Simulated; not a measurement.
# Si: a line through an energy map

One line of a two-coordinate grid on Si (I4/mmm, No. 139; 4 atoms in the cell): equal normal strain along x, y and z is varied, at amplitude of mode 4 (135 cm⁻¹) = 0.000 Å.

Program: an electronic-structure code. Level of theory: DFT LDA, scalar-relativistic, plane waves, PAW. These are calculated values, not measurements.

1 further run of the same task is left out (it didn't finish).

**1. The system as given**

Symmetry: I4/mmm, No. 139, tetragonal system. Conventional cell: a = 6.602 Å, b = 6.602 Å, c = 3.817 Å, α = 90.00°, β = 90.00°, γ = 90.00°. Around Si (site symmetry m2m) lie 4 Si at 2.33 to 2.36 Å.

As a file:

```cif
data_structure
_symmetry_space_group_name_H-M 'I4/mmm'
_symmetry_Int_Tables_number 139
_cell_length_a 6.6020
_cell_length_b 6.6020
_cell_length_c 3.8165
_cell_angle_alpha 90.000
_cell_angle_beta 90.000
_cell_angle_gamma 90.000
_cell_volume 166.35
loop_
_atom_site_label
_atom_site_type_symbol
_atom_site_symmetry_multiplicity
_atom_site_Wyckoff_symbol
_atom_site_fract_x
_atom_site_fract_y
_atom_site_fract_z
_atom_site_occupancy
Si1 Si 8 h 0.67885 0.67885 0.50000 1
```

It goes back to an entry of the Materials Project, which need not be the stable form.

It is the result of an earlier relaxation at this level (volume 20.79 Å³/atom; gap on the mesh: 0.20 eV).

**2. The scan**

The energy is mapped over a normal mode and a strain (zone-centre modes of the cell shown) (x along [1 0 0], y along [0 1 0], z along [0 0 1] of the conventional cell).

First coordinate, amplitude of mode 4 (135 cm⁻¹), largest displacement in the unstrained cell: 7 values from −0.126 Å. Second coordinate, equal normal strain along x, y and z: 7 values from −2.50 %.

Nothing else is relaxed (the pattern is fixed in fractional coordinates). Energies count from the relaxed high-symmetry cell. Points are written as (first, second).

The modes come from a phonon run on the reference cell, made beforehand.

Displacement patterns for an amplitude of 1 (Å):

| atom | x1 | y1 | z1 |
| --- | --- | --- | --- |
| Si1 | 0.000 | 0.000 | 1.000 |
| Si2 | 0.000 | 0.000 | 1.000 |
| Si3 | 0.000 | 0.000 | -1.000 |
| Si4 | 0.000 | 0.000 | -1.000 |

**3. Grid point (0.000 Å, −2.50 %)**

The input, input.yaml:

```yaml
crystal:
  lattice:
    - [-3.2184914587, 3.2184914587, 1.8605476173]
    - [3.2184914587, -3.2184914587, 1.8605476173]
    - [3.2184914587, 3.2184914587, -1.8605476173]
  atoms:
    - { symbol: Si, position: [0.1788454376, 0.1788454376, 0.3576908752] }
    - { symbol: Si, position: [0.8211545624, 0.8211545624, 0.6423091248] }
    - { symbol: Si, position: [0.1788454376, 0.8211545624, 0.0] }
    - { symbol: Si, position: [0.8211545624, 0.1788454376, 0.0] }
basis:
  ecutwfc: 420
kpoints:
  mp_grid: { grid: [10, 10, 10] }
hamiltonian:
  xc: lda
  pseudopotentials: { kind: paw, paw: { folder: soft_1 } }
scf:
  occupations: { method: gaussian, width: 0.03 }
output:
  forces: true
  stress: true
  eigenvalues: true
```

Launch:

```
$ dft run input.yaml --threads 1 --pin off --max-ram 2048MiB --backend cpu --events-out ev --progress --plain --runs-dir out
```

The log of the run, cut to the lines that bear on the results:

```text
Warning: <dir> the record states the generating functional pbe (its physics header spells it `PBE`), which answers neither for hamiltonian.xc's functional nor for the lda family's — results may be inconsistent (PPs are generated against a specific XC)
Warning: RAYON_NUM_THREADS=1 ignored (pool sized by the plan → 1); use --threads N
[...]
Pseudopotentials: kind: paw
Pseudopotential: Si, paw, valence charge 4, recommended cutoff 420 eV (normal), <dir>
Functional definition: SPW92
[...]
Crystal: 4 atoms, lattice volume = 77.091 Å³
Basis set: ecut = 420 eV, 1463 PW (Γ)
Bands: 12, of which v1, the nominal top of the filled ones, is band 8 counted from 1 (7 counted from 0)
Symmetry: 16 space group operations
Space group: I4/mmm (ITA 139), of the structure as read, at distance tolerance 4.3e-5 Å
k-points: 102 of 1000
[...]
SCF iter   1: F=—  HF=-2434.746141 eV  |F-HF|=—  |Δ(HF+E_count)|=         —  Δρ=5.12e-2  dr2=2.13e0  ethr=3.10e-3  ⟨swp⟩=7.8  Hψ=10177  notcnv=0
[...]
SCF iter   7: F=-2434.003090 eV  HF=-2434.003090 eV  |F-HF|=9.05e-11  |Δ(HF+E_count)|=   5.02e-9  Δρ=1.01e-6  dr2=5.34e-10  ethr=3.05e-10  ⟨swp⟩=2.1  Hψ=4575  notcnv=0
[...]
SCF converged after 7 iterations
Free energy (F): -2434.003090 eV
[...]
E sigma→0 (E₀):  -2434.003024 eV
Entropy (-TS):   -0.000131 eV (-0.033 meV/atom)
Fermi energy:    6.635328 eV
[...]
--- Forces (eV/Å), atoms counted from 1 ---
  atom   1  Si     0.07858350     0.07858350     0.00000000
  atom   2  Si    -0.07858350    -0.07858350     0.00000000
  atom   3  Si    -0.07858350     0.07858350     0.00000000
  atom   4  Si     0.07858350    -0.07858350    -0.00000000
[...]
--- Stress (GPa, compression-positive) ---
        7.816015       0.000000       0.000000
        0.000000       7.816015       0.000000
        0.000000       0.000000       8.240366
  P = ⅓ Tr σ = 7.9575 GPa (79.575 kbar)
--- Band table (eV; the first three rows and the last of 102) ---
  k-point 0: bands = ["-6.0786", "-1.4051", "0.8237", "0.8237", "2.5012", "5.0773", "5.0773", "6.0404", "7.9501", "8.4078", "8.4078", "8.9332"]
[...]
```

Run time: 11 s. Hardware: 1 thread of Arm Neoverse N1, shared host; peak memory 0.34 GiB.

That is 142 meV from the zero.

**4. Point (0.000 Å, −1.67 %)**

input.yaml: that of step 3 with these lines changed.

```diff
@@ -2,5 +2,5 @@
   lattice:
-    - [-3.2184914587, 3.2184914587, 1.8605476173]
-    - [3.2184914587, -3.2184914587, 1.8605476173]
-    - [3.2184914587, 3.2184914587, -1.8605476173]
+    - [-3.2458898988, 3.2458898988, 1.8763861253]
+    - [3.2458898988, -3.2458898988, 1.8763861253]
+    - [3.2458898988, 3.2458898988, -1.8763861253]
   atoms:
```

Launch:

```
$ dft run input.yaml --threads 1 --pin off --max-ram 2048MiB --backend cpu --events-out ev --progress --plain --runs-dir out
```

The log of the run, cut to the lines that bear on the results:

```text
Warning: <dir> the record states the generating functional pbe (its physics header spells it `PBE`), which answers neither for hamiltonian.xc's functional nor for the lda family's — results may be inconsistent (PPs are generated against a specific XC)
Warning: RAYON_NUM_THREADS=1 ignored (pool sized by the plan → 1); use --threads N
[...]
[... 3 set-up lines as earlier in the session ...]
[...]
Crystal: 4 atoms, lattice volume = 79.077 Å³
Basis set: ecut = 420 eV, 1559 PW (Γ)
Bands: 12, of which v1, the nominal top of the filled ones, is band 8 counted from 1 (7 counted from 0)
[... 2 set-up lines as earlier in the session ...]
k-points: 102 of 1000
[...]
SCF iter   1: F=—  HF=-2434.782211 eV  |F-HF|=—  |Δ(HF+E_count)|=         —  Δρ=4.94e-2  dr2=2.04e0  ethr=3.10e-3  ⟨swp⟩=7.7  Hψ=10119  notcnv=0
[...]
SCF iter   7: F=-2434.083228 eV  HF=-2434.083228 eV  |F-HF|=2.09e-11  |Δ(HF+E_count)|=   5.18e-9  Δρ=1.01e-6  dr2=4.97e-10  ethr=2.84e-10  ⟨swp⟩=2.1  Hψ=4582  notcnv=0
[...]
SCF converged after 7 iterations
Free energy (F): -2434.083228 eV
[...]
E sigma→0 (E₀):  -2434.083187 eV
Entropy (-TS):   -0.000081 eV (-0.020 meV/atom)
Fermi energy:    6.421312 eV
[...]
--- Forces (eV/Å), atoms counted from 1 ---
  atom   1  Si     0.05029636     0.05029636     0.00000000
  atom   2  Si    -0.05029636    -0.05029636     0.00000000
  atom   3  Si    -0.05029636     0.05029636    -0.00000000
  atom   4  Si     0.05029636    -0.05029636     0.00000000
[...]
--- Stress (GPa, compression-positive) ---
        4.964574       0.000000       0.000000
        0.000000       4.964574       0.000000
        0.000000      -0.000000       5.189784
  P = ⅓ Tr σ = 5.0396 GPa (50.396 kbar)
--- Band table (eV; the first three rows and the last of 102) ---
  k-point 0: bands = ["-6.1683", "-1.6166", "0.6203", "0.6203", "2.3329", "4.8276", "4.8276", "5.7853", "7.7059", "8.0742", "8.0742", "8.6527"]
[...]
```

Wall time 12 s (1 thread of Arm Neoverse N1, shared host); peak memory 0.34 GiB.

Energy on the map's scale: 62 meV.

**5. The run at (0.000 Å, −0.83 %)**

input.yaml: that of step 4 with these lines changed.

```diff
@@ -2,5 +2,5 @@
   lattice:
-    - [-3.2458898988, 3.2458898988, 1.8763861253]
-    - [3.2458898988, -3.2458898988, 1.8763861253]
-    - [3.2458898988, 3.2458898988, -1.8763861253]
+    - [-3.2736184406, 3.2736184406, 1.8924154586]
+    - [3.2736184406, -3.2736184406, 1.8924154586]
+    - [3.2736184406, 3.2736184406, -1.8924154586]
   atoms:
@@ -23 +23,5 @@
   eigenvalues: true
+  write_density: true
+  write_potential: true
+  elf: true
+  volumetric_format: npy
```

Launch:

```
$ dft run input.yaml --threads 1 --pin off --max-ram 2048MiB --backend cpu --events-out ev --progress --plain --runs-dir out
```

The log of the run, cut to the lines that bear on the results:

```text
Warning: <dir> the record states the generating functional pbe (its physics header spells it `PBE`), which answers neither for hamiltonian.xc's functional nor for the lda family's — results may be inconsistent (PPs are generated against a specific XC)
Warning: RAYON_NUM_THREADS=1 ignored (pool sized by the plan → 1); use --threads N
[...]
[... 3 set-up lines as earlier in the session ...]
[...]
Crystal: 4 atoms, lattice volume = 81.121 Å³
Basis set: ecut = 420 eV, 1591 PW (Γ)
Bands: 12, of which v1, the nominal top of the filled ones, is band 8 counted from 1 (7 counted from 0)
[... 2 set-up lines as earlier in the session ...]
k-points: 102 of 1000
[...]
SCF iter   1: F=—  HF=-2434.786806 eV  |F-HF|=—  |Δ(HF+E_count)|=         —  Δρ=4.78e-2  dr2=1.95e0  ethr=3.10e-3  ⟨swp⟩=7.7  Hψ=10038  notcnv=0
[...]
SCF iter   7: F=-2434.130216 eV  HF=-2434.130216 eV  |F-HF|=2.09e-11  |Δ(HF+E_count)|=   5.50e-9  Δρ=1.10e-6  dr2=5.68e-10  ethr=2.55e-10  ⟨swp⟩=6.0  Hψ=7442  notcnv=0
[...]
SCF converged after 7 iterations
Free energy (F): -2434.130216 eV
[...]
E sigma→0 (E₀):  -2434.130215 eV
Entropy (-TS):   -0.000002 eV (-0.000 meV/atom)
Fermi energy:    6.189905 eV
[...]
--- Forces (eV/Å), atoms counted from 1 ---
  atom   1  Si     0.02261106     0.02261106     0.00000000
  atom   2  Si    -0.02261106    -0.02261106     0.00000000
  atom   3  Si    -0.02261106     0.02261106     0.00000000
  atom   4  Si     0.02261106    -0.02261106    -0.00000000
[...]
--- Stress (GPa, compression-positive) ---
        2.359832      -0.000000       0.000000
       -0.000000       2.359832       0.000000
        0.000000       0.000000       2.420315
  P = ⅓ Tr σ = 2.3800 GPa (23.800 kbar)
--- Band table (eV; the first three rows and the last of 102) ---
  k-point 0: bands = ["-6.2563", "-1.8240", "0.4189", "0.4189", "2.1676", "4.5831", "4.5831", "5.5345", "7.4654", "7.7419", "7.7419", "8.3793"]
[...]
```

Wall time 16 s (1 thread of Arm Neoverse N1, shared host); peak memory 0.35 GiB.

Axes a, b and c in the maps are those of this run's conventional cell (a, b, c = 6.547, 6.547, 3.785 Å).

Density in a lattice plane of the grid's cell (edges 6.55 and 6.55 Å, at 0.000 of the third edge), which holds Si.

Ten even steps from ' ' (0.02 e/Å³) to '@' (0.55 e/Å³):
```
====**%%@@@@##++::..          ..::++##@@@@%%**==
**####********++--..          ..--++********####
@@@@##==::--==++--::          ::--++==--::==##@@
@@@@%%==::::==++==::..      ..::==++==::::==%%@@
######++====****==::..      ..::==****====++####
======++++++++==--....      ....--==++++++++====
..::::::------::....          ....::------::::::
      ............              ............    
                                                
                                                
                                                
      ............              ............    
..::::::------::....          ....::------::::::
======++++++++==--....      ....--==++++++++====
######++====****==::..      ..::==****====++####
@@@@%%==::::==++==::..      ..::==++==::::==%%@@
@@@@##==::--==++--::          ::--++==--::==##@@
**####********++--..          ..--++********####
====**%%@@@@##++::..          ..::++##@@@@%%**==
--==++%%@@@@##==::..          ..::==##@@@@%%++==
```
Columns run along the first of these edges and rows up along the second, over one cell in 24 and 20 even steps from the bottom left corner. Atoms in the plane (fractional): Si at (0.18, 0.18), Si at (0.82, 0.82), Si at (0.82, 0.18), Si at (0.18, 0.82).

ELF in the same plane.

Ten even steps from '0' (0.01) to '9' (0.95):
```
446899986310001368999864
776556665310001356665567
997343344310001344334379
997443355310001355334479
997433565310001356533479
887545665310001356654578
554445543100000134554445
222222221000000012222222
000000000000000000000000
000000000000000000000000
000000000000000000000000
222222221000000012222222
554445543100000134554445
887545665310001356654578
997433565310001356533479
997443355310001355334479
997343344310001344334379
776556665310001356665567
446899986310001368999864
236899987410001478999863
```
Columns run along the first of these edges and rows up along the second, over one cell in 24 and 20 even steps from the bottom left corner. Atoms in the plane (fractional): Si at (0.18, 0.18), Si at (0.82, 0.82), Si at (0.82, 0.18), Si at (0.18, 0.82).

Both are smooth fields of the valence electrons: close to the nuclei they are not physical.

The highest ELF values outside the cores: 0.95 on the Si–Si line, 1.2 Å from Si.

Energy on the map's scale: 15 meV.

**6. Grid point (0.000 Å, 0.83 %)**

input.yaml: that of step 5 with these lines changed.

```diff
@@ -2,5 +2,5 @@
   lattice:
-    - [-3.2736184406, 3.2736184406, 1.8924154586]
-    - [3.2736184406, -3.2736184406, 1.8924154586]
-    - [3.2736184406, 3.2736184406, -1.8924154586]
+    - [-3.3284153208, 3.3284153208, 1.9240924744]
+    - [3.3284153208, -3.3284153208, 1.9240924744]
+    - [3.3284153208, 3.3284153208, -1.9240924744]
   atoms:
@@ -23,5 +23 @@
   eigenvalues: true
-  write_density: true
-  write_potential: true
-  elf: true
-  volumetric_format: npy
```

Launch:

```
$ dft run input.yaml --threads 1 --pin off --max-ram 2048MiB --backend cpu --events-out ev --progress --plain --runs-dir out
```

The log of the run, cut to the lines that bear on the results:

```text
[...]
SCF converged after 7 iterations
Free energy (F): -2434.131585 eV
[...]
E sigma→0 (E₀):  -2434.131585 eV
Fermi energy:    5.743733 eV
[...]
--- Forces (eV/Å), atoms counted from 1 ---
  atom   1  Si    -0.02803353    -0.02803353     0.00000000
  atom   2  Si     0.02803353     0.02803353     0.00000000
  atom   3  Si     0.02803353    -0.02803353     0.00000000
  atom   4  Si    -0.02803353     0.02803353     0.00000000
[...]
--- Stress (GPa, compression-positive) ---
       -2.015777       0.000000       0.000000
        0.000000      -2.015777       0.000000
        0.000000       0.000000      -2.206126
  P = ⅓ Tr σ = -2.0792 GPa (-20.792 kbar)
--- Band table (eV; the first three rows and the last of 102) ---
  k-point 0: bands = ["-6.4220", "-2.2149", "0.0336", "0.0336", "1.8553", "4.1230", "4.1230", "5.0605", "7.0085", "7.1036", "7.1036", "7.8655"]
[...]
```

It took 13 s on 1 thread of Arm Neoverse N1, shared host; peak memory 0.35 GiB.

On the map this point reads 14 meV.

**7. Point (0.000 Å, 1.67 %)**

input.yaml: that of step 6 with these lines changed.

```diff
@@ -2,5 +2,5 @@
   lattice:
-    - [-3.3284153208, 3.3284153208, 1.9240924744]
-    - [3.3284153208, -3.3284153208, 1.9240924744]
-    - [3.3284153208, 3.3284153208, -1.9240924744]
+    - [-3.3561438626, 3.3561438626, 1.9401218077]
+    - [3.3561438626, -3.3561438626, 1.9401218077]
+    - [3.3561438626, 3.3561438626, -1.9401218077]
   atoms:
```

Launch:

```
$ dft run input.yaml --threads 1 --pin off --max-ram 2048MiB --backend cpu --events-out ev --progress --plain --runs-dir out
```

The log of the run, cut to the lines that bear on the results:

```text
[...]
SCF converged after 7 iterations
Free energy (F): -2434.090738 eV
[...]
E sigma→0 (E₀):  -2434.090738 eV
Fermi energy:    5.508588 eV
[...]
--- Forces (eV/Å), atoms counted from 1 ---
  atom   1  Si    -0.05112608    -0.05112608     0.00000000
  atom   2  Si     0.05112608     0.05112608     0.00000000
  atom   3  Si     0.05112608    -0.05112608     0.00000000
  atom   4  Si    -0.05112608     0.05112608    -0.00000000
[...]
--- Stress (GPa, compression-positive) ---
       -3.871641       0.000000       0.000000
        0.000000      -3.871641       0.000000
        0.000000       0.000000      -4.162747
  P = ⅓ Tr σ = -3.9687 GPa (-39.687 kbar)
--- Band table (eV; the first three rows and the last of 102) ---
  k-point 0: bands = ["-6.5017", "-2.4033", "-0.1550", "-0.1550", "1.7044", "3.9016", "3.9016", "4.8315", "6.7863", "6.7911", "6.7911", "7.6175"]
[...]
```

Run time: 13 s. Hardware: 1 thread of Arm Neoverse N1, shared host; peak memory 0.34 GiB.

Energy on the map's scale: 55 meV.

**8. Grid point (0.000 Å, 2.50 %)**

input.yaml: that of step 7 with these lines changed.

```diff
@@ -2,5 +2,5 @@
   lattice:
-    - [-3.3561438626, 3.3561438626, 1.9401218077]
-    - [3.3561438626, -3.3561438626, 1.9401218077]
-    - [3.3561438626, 3.3561438626, -1.9401218077]
+    - [-3.3835423027, 3.3835423027, 1.9559603157]
+    - [3.3835423027, -3.3835423027, 1.9559603157]
+    - [3.3835423027, 3.3835423027, -1.9559603157]
   atoms:
@@ -23 +23,5 @@
   eigenvalues: true
+  write_density: true
+  write_potential: true
+  elf: true
+  volumetric_format: npy
```

Launch:

```
$ dft run input.yaml --threads 1 --pin off --max-ram 2048MiB --backend cpu --events-out ev --progress --plain --runs-dir out
```

The log of the run, cut to the lines that bear on the results:

```text
[...]
SCF converged after 7 iterations
Free energy (F): -2434.025890 eV
[...]
E sigma→0 (E₀):  -2434.025890 eV
Fermi energy:    5.275209 eV
[...]
--- Forces (eV/Å), atoms counted from 1 ---
  atom   1  Si    -0.07235974    -0.07235974    -0.00000000
  atom   2  Si     0.07235974     0.07235974     0.00000000
  atom   3  Si     0.07235974    -0.07235974     0.00000000
  atom   4  Si    -0.07235974     0.07235974     0.00000000
[...]
--- Stress (GPa, compression-positive) ---
       -5.494842       0.000000       0.000000
        0.000000      -5.494842       0.000000
        0.000000       0.000000      -5.870420
  P = ⅓ Tr σ = -5.6200 GPa (-56.200 kbar)
--- Band table (eV; the first three rows and the last of 102) ---
  k-point 0: bands = ["-6.5778", "-2.5836", "-0.3375", "-0.3375", "1.5599", "3.6900", "3.6900", "4.6121", "6.4897", "6.4897", "6.5723", "7.3796"]
[...]
```

It took 17 s on 1 thread of Arm Neoverse N1, shared host; peak memory 0.36 GiB.

Axes a, b and c in the maps are those of this run's conventional cell (a, b, c = 6.767, 6.767, 3.912 Å).

Density in a lattice plane of the grid's cell (edges 6.77 and 6.77 Å, at 0.000 of the third edge), which holds Si.

Ten even steps from '0' (0.01 e/Å³) to '9' (0.51 e/Å³):
```
446899752100000125799864
667777753100000135777776
998433453100000135433489
998423564210001246532489
777545664210001246654577
444556543100000134565544
112233321100000112333221
000111110000000001111100
000000000000000000000000
000000000000000000000000
000000000000000000000000
000111110000000001111100
112233321100000112333221
444556543100000134565544
777545664210001246654577
998423564210001246532489
998433453100000135433489
667777753100000135777776
446899752100000125799864
335799742100000124799753
```
Columns run along the first of these edges and rows up along the second, over one cell in 24 and 20 even steps from the bottom left corner. Atoms in the plane (fractional): Si at (0.18, 0.18), Si at (0.82, 0.82), Si at (0.82, 0.18), Si at (0.18, 0.82).

ELF in the same plane.

Ten even steps from '0' (0.01) to '9' (0.95):
```
346899986310001368999864
776566665310001356666567
997444345310001354344479
998444355310001355344489
998434565310001356543489
887555664210001246655578
554445543100000134554445
222222211000000011222222
000000000000000000000000
000000000000000000000000
000000000000000000000000
222222211000000011222222
554445543100000134554445
887555664210001246655578
998434565310001356543489
998444355310001355344489
997444345310001354344479
776566665310001356666567
346899986310001368999864
236899986310001368999863
```
Columns run along the first of these edges and rows up along the second, over one cell in 24 and 20 even steps from the bottom left corner. Atoms in the plane (fractional): Si at (0.18, 0.18), Si at (0.82, 0.82), Si at (0.82, 0.18), Si at (0.18, 0.82).

Both are smooth fields of the valence electrons: close to the nuclei they are not physical.

The highest ELF values outside the cores: 0.95 on the Si–Si line, 1.1 Å from Si.

Energy on the map's scale: 119 meV.

**9. What came out**

| equal normal strain along x, y and z (%) | step | energy (meV) | slope (meV per %) | pressure (GPa) | band gap on the k-mesh (eV) | largest force on an atom (eV/Å) |
| --- | --- | --- | --- | --- | --- | --- |
| −2.50 | 3 | 142 | −118 | 8.0 | 0.00 | 0.111 |
| −1.67 | 4 | 62 | −76 | 5.0 | 0.04 | 0.071 |
| −0.83 | 5 | 15 | −36 | 2.4 | 0.12 | 0.032 |
| 0.00 | – | 0 | 0 | 0.0 | 0.20 | 0.005 |
| 0.83 | 6 | 14 | 33 | −2.1 | 0.28 | 0.040 |
| 1.67 | 7 | 55 | 64 | −4.0 | 0.31 | 0.072 |
| 2.50 | 8 | 119 | 92 | −5.6 | 0.33 | 0.102 |

Energies count from the relaxed high-symmetry cell. Rows without a step come from runs not printed here or follow by symmetry. Slopes come from the forces (and the stress, where the cell changes), not from differences of energies.

In words: The lowest point of the line is at 0.00 %, 0 meV from the zero. A fit to energies and slopes at the lowest point and its two neighbours puts the minimum at 0.008 %, with a curvature of about 42 meV per %². The highest point computed, at −2.50 %, lies 142 meV above the lowest. The gap on the mesh reads zero on part of the line; semilocal functionals close small gaps early. This is one cut through a surface in two coordinates; it holds the lowest point sampled, which need not be a minimum. A rigid map gives upper bounds: relaxing the other coordinates can only lower a point. The gap on the mesh closes on part of the grid.
